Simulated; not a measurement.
# Zn: a two-dimensional strain map, part 3 of 3

Aim: for Zn, map the energy over biaxial and axial strain.

DFT PBE, scalar-relativistic, plane waves, PAW. The steps go on from the part before.

## 22. Point p = 0.080, q = -0.040

Contents of input.yaml:

```yaml
crystal:
  lattice:
    - [2.8779818974, 0.0, 0.0]
    - [-1.4389909487, 2.4924054348, 0.0]
    - [0.0, 0.0, 4.748832]
  atoms:
    - { symbol: Zn, position: [0.3333333333, 0.6666666667, 0.25] }
    - { symbol: Zn, position: [0.6666666667, 0.3333333333, 0.75] }
basis:
  ecutwfc: 420
kpoints:
  mp_grid: { grid: [24, 24, 10] }
hamiltonian:
  xc: pbe
scf:
  occupations: { method: gaussian, width: 0.15 }
output:
  forces: true
  stress: true
  eigenvalues: true
  write_density: true
  write_potential: true
  elf: true
  volumetric_format: npy
```

Run with:

```bash
> dft run input.yaml --threads 1 --pin off --max-ram 2560MiB --backend cpu --events-out ev --progress --plain --runs-dir out
```

Standard output:

```text
[... 28 lines left out ...]
SCF 1 converged in 6 iterations: F = -6637.937894 eV  dr2 = 6.89e-8
SCF converged after 6 iterations
Free energy (F): -6637.937894 eV
Harris-Foulkes:  -6637.937894 eV  (|F-HF|=7.86e-8)
Internal energy: -6637.930540 eV  (E = F + TS)
E sigma→0 (E₀):  -6637.934217 eV
Entropy (-TS):   -0.007355 eV (-3.677 meV/atom)
Fermi energy:    9.464838 eV
--- Per-component energies (eV) ---
  E_band       = 66.104199
  E_kinetic    = 259.779985
  E_local      = -3208.995433  (includes V_loc(G=0)·N_el)
  E_nonlocal   = 1223.227115
  E_hartree    = 1341.214574
  E_xc         = -273.623215
  E_vxc        = -102.785261  (∫ρ·V_xc dr)
  E_paw        = -3651.919109  (= ΣΔE_a)
  E_vpaw       = -787.570101  (= ΣTr[D̂ρ^β])
  E_aug_tail   = -0.000768  (compensation charges beyond the density's cutoff)
  E_ewald      = -2327.613689
  E_smearing   = -0.007355  (= −TS)
  E_closure    = 0.000000  (closes the sum)
  Σ components = -6637.937894   (vs F -6637.937894, Δ=0.00e0)
--- Forces (eV/Å), atoms counted from 1 ---
  atom   1  Zn    -0.00000000     0.00000000     0.00000000
  atom   2  Zn    -0.00000000    -0.00000000    -0.00000000
  max |Σ_I F_I| component: 5.55e-17 eV/Å
--- Stress (GPa, compression-positive) ---
       -7.091166      -0.000000       0.000000
       -0.000000      -7.091166       0.000000
        0.000000       0.000000      -5.459232
  P = ⅓ Tr σ = -6.5472 GPa (-65.472 kbar)
--- Band table (eV; the first three rows and the last of 366) ---
  k-point 0: bands = ["-0.0813", "1.4880", "2.0387", "2.0890", "2.0890", "2.1544", "2.1544", "2.2680", "2.2680", "2.5528", "2.5528", "6.9044", "7.7118", "23.2453", "23.2453", "25.1298"]
  k-point 1: bands = ["-0.0127", "1.4921", "2.0348", "2.0823", "2.0823", "2.1487", "2.1487", "2.2831", "2.2831", "2.5500", "2.5500", "5.9163", "8.8342", "23.3108", "23.3108", "24.4592"]
  k-point 2: bands = ["0.1902", "1.5018", "2.0265", "2.0698", "2.0698", "2.1330", "2.1330", "2.3206", "2.3206", "2.5408", "2.5408", "4.7508", "10.4046", "22.3157", "23.5041", "23.5041"]
  k-point 365: bands = ["1.8134", "1.8134", "1.9780", "1.9780", "2.1448", "2.1448", "2.2866", "2.2866", "2.5662", "2.5662", "9.9399", "9.9399", "10.5160", "10.5160", "11.0319", "11.0319"]
```

Wall time 5.9 s (1 thread of Oxide Virtual Turin-like (Zen 5), shared host); peak memory 0.49 GiB.

Density in a lattice plane of the grid's cell (edges 2.88 and 4.75 Å, at 0.333 of the third edge), which holds Zn.

Values in e/Å³, 12 rows by 8 columns:
```
 0.17  0.13  0.14  0.21  0.41  0.65  0.60  0.32
 0.28  0.16  0.18  0.44  1.97  7.45  5.57  1.05
 0.38  0.18  0.20  0.63  6.15 36.26 25.34  2.19
 0.28  0.16  0.18  0.44  1.97  7.45  5.57  1.05
 0.17  0.13  0.14  0.21  0.41  0.65  0.60  0.32
 0.14  0.13  0.13  0.14  0.17  0.18  0.18  0.16
 0.17  0.20  0.19  0.16  0.14  0.13  0.13  0.15
 0.28  0.40  0.37  0.24  0.17  0.13  0.14  0.18
 0.37  0.58  0.54  0.29  0.18  0.14  0.15  0.21
 0.28  0.40  0.37  0.24  0.17  0.13  0.14  0.18
 0.17  0.20  0.19  0.16  0.14  0.13  0.13  0.15
 0.14  0.13  0.13  0.14  0.17  0.18  0.18  0.16
```
Columns run along the first of these edges and rows up along the second, over one cell in 8 and 12 even steps from the bottom left corner. Atoms in the plane (fractional): Zn at (0.67, 0.75).

ELF in the same plane.

Ten even steps from ' ' (0.00) to '@' (0.37):
```
**########**++++++++++++++++
++######**++++++==----==++++
++**####**++==--......::--++
++**####++++--..        ::==
++**####++++--          ..==
++**####++++--..        ::==
++**####**++==--......::--++
++######**++++++==----==++++
**########**++++++++++++++++
##******######****++++****##
**********######%%%%%%%%####
++++++++++**##%%%%@@@@%%%%**
++++++++++++**%%@@@@@@@@##**
++++++++++++**##@@@@@@%%##++
++++++++++++++##@@@@@@%%**++
++++++++++++**##@@@@@@%%##++
++++++++++++**%%@@@@@@@@##**
++++++++++**##%%%%@@@@%%%%**
**********######%%%%%%%%####
##******######****++++****##
```
Columns run along the first of these edges and rows up along the second, over one cell in 14 and 20 even steps from the bottom left corner. Atoms in the plane (fractional): Zn at (0.67, 0.75).

Both are smooth fields of the valence electrons: close to the nuclei they are not physical.

## 23. p = 0.080, q = 0.040

input.yaml: that of step 22 with these lines changed.

```diff
@@ -4,3 +4,3 @@
     - [-1.4389909487, 2.4924054348, 0.0]
-    - [0.0, 0.0, 4.748832]
+    - [0.0, 0.0, 5.144568]
   atoms:
@@ -20,5 +20 @@
   eigenvalues: true
-  write_density: true
-  write_potential: true
-  elf: true
-  volumetric_format: npy
```

Run with:

```bash
> dft run input.yaml --threads 1 --pin off --max-ram 2560MiB --backend cpu --events-out ev --progress --plain --runs-dir out
```

Standard output (excerpt; [...] marks lines left out):

```text
[...]
SCF converged after 7 iterations
Free energy (F): -6637.826216 eV
[...]
E sigma→0 (E₀):  -6637.821987 eV
Entropy (-TS):   -0.008459 eV (-4.229 meV/atom)
Fermi energy:    8.406551 eV
[...]
--- Forces (eV/Å), atoms counted from 1 ---
  atom   1  Zn    -0.00000000    -0.00000000     0.00000000
  atom   2  Zn     0.00000000     0.00000000     0.00000000
[...]
--- Stress (GPa, compression-positive) ---
       -9.218968      -0.000000       0.000000
       -0.000000      -9.218968       0.000000
        0.000000       0.000000      -6.696517
  P = ⅓ Tr σ = -8.3782 GPa (-83.782 kbar)
--- Band table (eV; the first three rows and the last of 366) ---
  k-point 0: bands = ["-0.5588", "0.6327", "1.0615", "1.1892", "1.1892", "1.2288", "1.2288", "1.4125", "1.4125", "1.5859", "1.5859", "5.6773", "5.8130", "21.4067", "22.7421", "22.7421"]
[...]
```

Wall time 5.3 s (1 thread of Oxide Virtual Turin-like (Zen 5), shared host); peak memory 0.48 GiB.

## 24. At p = -0.040, q = -0.040

input.yaml: that of step 23 with these lines changed.

```diff
@@ -2,5 +2,5 @@
   lattice:
-    - [2.8779818974, 0.0, 0.0]
-    - [-1.4389909487, 2.4924054348, 0.0]
-    - [0.0, 0.0, 5.144568]
+    - [2.5582061311, 0.0, 0.0]
+    - [-1.2791030655, 2.2154714976, 0.0]
+    - [0.0, 0.0, 4.748832]
   atoms:
```

Run with:

```bash
> dft run input.yaml --threads 1 --pin off --max-ram 2560MiB --backend cpu --events-out ev --progress --plain --runs-dir out
```

Standard output (excerpt; [...] marks lines left out):

```text
[...]
SCF converged after 6 iterations
Free energy (F): -6637.950861 eV
[...]
E sigma→0 (E₀):  -6637.949158 eV
Entropy (-TS):   -0.003405 eV (-1.703 meV/atom)
Fermi energy:    13.019066 eV
[...]
--- Forces (eV/Å), atoms counted from 1 ---
  atom   1  Zn     0.00000000    -0.00000000     0.00000000
  atom   2  Zn    -0.00000000     0.00000000    -0.00000000
[...]
--- Stress (GPa, compression-positive) ---
       12.785005      -0.000000       0.000000
       -0.000000      12.785005       0.000000
        0.000000       0.000000      10.348910
  P = ⅓ Tr σ = 11.9730 GPa (119.730 kbar)
--- Band table (eV; the first three rows and the last of 366) ---
  k-point 0: bands = ["1.5794", "3.8078", "4.7165", "5.0061", "5.0061", "5.0704", "5.0704", "5.4825", "5.4825", "5.7437", "5.7437", "8.7196", "10.0903", "27.6363", "31.3554", "32.0012"]
[...]
```

Run time: 3.5 s. Hardware: 1 thread of Oxide Virtual Turin-like (Zen 5), shared host; peak memory 0.45 GiB.

## 25. At p = -0.040, q = 0.040

input.yaml: that of step 24 with these lines changed.

```diff
@@ -4,3 +4,3 @@
     - [-1.2791030655, 2.2154714976, 0.0]
-    - [0.0, 0.0, 4.748832]
+    - [0.0, 0.0, 5.144568]
   atoms:
```

Run with:

```bash
> dft run input.yaml --threads 1 --pin off --max-ram 2560MiB --backend cpu --events-out ev --progress --plain --runs-dir out
```

Standard output (excerpt; [...] marks lines left out):

```text
[...]
SCF converged after 7 iterations
Free energy (F): -6638.024011 eV
[...]
E sigma→0 (E₀):  -6638.021661 eV
Entropy (-TS):   -0.004701 eV (-2.350 meV/atom)
Fermi energy:    11.555158 eV
[...]
--- Forces (eV/Å), atoms counted from 1 ---
  atom   1  Zn     0.00000000    -0.00000000     0.00000000
  atom   2  Zn    -0.00000000     0.00000000     0.00000000
[...]
--- Stress (GPa, compression-positive) ---
        7.984952       0.000000       0.000000
        0.000000       7.984952       0.000000
        0.000000       0.000000       1.181762
  P = ⅓ Tr σ = 5.7172 GPa (57.172 kbar)
--- Band table (eV; the first three rows and the last of 366) ---
  k-point 0: bands = ["0.9113", "2.6761", "3.5239", "3.8664", "3.8664", "3.9026", "3.9026", "4.3887", "4.3887", "4.5373", "4.5373", "7.5089", "7.8107", "22.9966", "27.0301", "31.3409"]
[...]
```

Wall time 8.1 s (1 thread of Oxide Virtual Turin-like (Zen 5), shared host); peak memory 0.46 GiB.

## 26. Point p = 0.040, q = -0.040

input.yaml: that of step 25 with these lines changed.

```diff
@@ -2,5 +2,5 @@
   lattice:
-    - [2.5582061311, 0.0, 0.0]
-    - [-1.2791030655, 2.2154714976, 0.0]
-    - [0.0, 0.0, 5.144568]
+    - [2.7713899753, 0.0, 0.0]
+    - [-1.3856949877, 2.4000941224, 0.0]
+    - [0.0, 0.0, 4.748832]
   atoms:
```

Run with:

```bash
> dft run input.yaml --threads 1 --pin off --max-ram 2560MiB --backend cpu --events-out ev --progress --plain --runs-dir out
```

Standard output (excerpt; [...] marks lines left out):

```text
[...]
SCF converged after 6 iterations
Free energy (F): -6638.026860 eV
[...]
E sigma→0 (E₀):  -6638.023612 eV
Entropy (-TS):   -0.006495 eV (-3.247 meV/atom)
Fermi energy:    10.547300 eV
[...]
--- Forces (eV/Å), atoms counted from 1 ---
  atom   1  Zn    -0.00000000    -0.00000000    -0.00000000
  atom   2  Zn    -0.00000000     0.00000000     0.00000000
[...]
--- Stress (GPa, compression-positive) ---
       -4.022665       0.000000      -0.000000
       -0.000000      -4.022665      -0.000000
       -0.000000      -0.000000      -2.245704
  P = ⅓ Tr σ = -3.4303 GPa (-34.303 kbar)
--- Band table (eV; the first three rows and the last of 366) ---
  k-point 0: bands = ["0.4010", "2.2121", "2.8528", "2.9654", "2.9654", "3.0316", "3.0316", "3.2194", "3.2194", "3.4998", "3.4998", "7.4312", "8.3835", "25.8040", "25.8040", "26.4274"]
[...]
```

Wall time 3.7 s (1 thread of Oxide Virtual Turin-like (Zen 5), shared host); peak memory 0.46 GiB.

## 27. p = 0.040, q = 0.040

input.yaml: that of step 26 with these lines changed.

```diff
@@ -4,3 +4,3 @@
     - [-1.3856949877, 2.4000941224, 0.0]
-    - [0.0, 0.0, 4.748832]
+    - [0.0, 0.0, 5.144568]
   atoms:
```

Run with:

```bash
> dft run input.yaml --threads 1 --pin off --max-ram 2560MiB --backend cpu --events-out ev --progress --plain --runs-dir out
```

Standard output (excerpt; [...] marks lines left out):

```text
[...]
SCF converged after 6 iterations
Free energy (F): -6637.970761 eV
[...]
E sigma→0 (E₀):  -6637.967915 eV
Entropy (-TS):   -0.005691 eV (-2.846 meV/atom)
Fermi energy:    9.381348 eV
[...]
--- Forces (eV/Å), atoms counted from 1 ---
  atom   1  Zn     0.00000000    -0.00000000     0.00000000
  atom   2  Zn    -0.00000000     0.00000000     0.00000000
[...]
--- Stress (GPa, compression-positive) ---
       -7.681588      -0.000000       0.000000
       -0.000000      -7.681588       0.000000
        0.000000       0.000000      -4.018347
  P = ⅓ Tr σ = -6.4605 GPa (-64.605 kbar)
--- Band table (eV; the first three rows and the last of 366) ---
  k-point 0: bands = ["-0.1321", "1.2760", "1.8069", "1.9920", "1.9920", "2.0311", "2.0311", "2.2911", "2.2911", "2.4582", "2.4582", "6.2732", "6.3045", "21.8994", "25.2531", "25.2531"]
[...]
```

It took 4.6 s on 1 thread of Oxide Virtual Turin-like (Zen 5), shared host; peak memory 0.48 GiB.

## 28. Results of the scan

Energy above the undisturbed cell in meV/atom; points alike by symmetry are filled in, and a dash was not computed:

```csv
p \ q,-0.080,-0.040,0.000,0.040,0.080
-0.080,277.1,206.8,162.7,135.1,118.0
-0.040,99.1,55.5,29.2,19.0,17.7
0.000,23.6,7.5,0.0,1.3,11.7
0.040,13.4,17.5,30.2,45.6,64.4
0.080,39.7,62.0,88.3,117.9,146.9
```

Pressure in GPa:

```
 p \ q  -0.080  -0.040  0.000  0.040  0.080
-0.080    34.5    27.9   22.8   18.9   15.9
-0.040    16.8    12.0    8.4    5.7    3.7
 0.000     5.6     2.2   -0.4   -2.2   -3.4
 0.040    -1.0    -3.4   -5.2   -6.5   -7.4
 0.080    -4.9    -6.5   -7.6   -8.4   -8.9
```

## 29. What came out

This closing draws on all 3 parts.

```
                         quantity                                        value
                    highest point  277.1 meV/atom at (p, q) = (-0.080, -0.080)
lowest point away from the origin               1.3 meV/atom at (0.000, 0.040)
```

No computed point lies below the origin. At |p| = |q| = 0.080, points where p and q have the same sign cost 212.0 meV/atom on average, those of opposite sign 78.8: stretching in the plane is cheaper with a contraction along z.
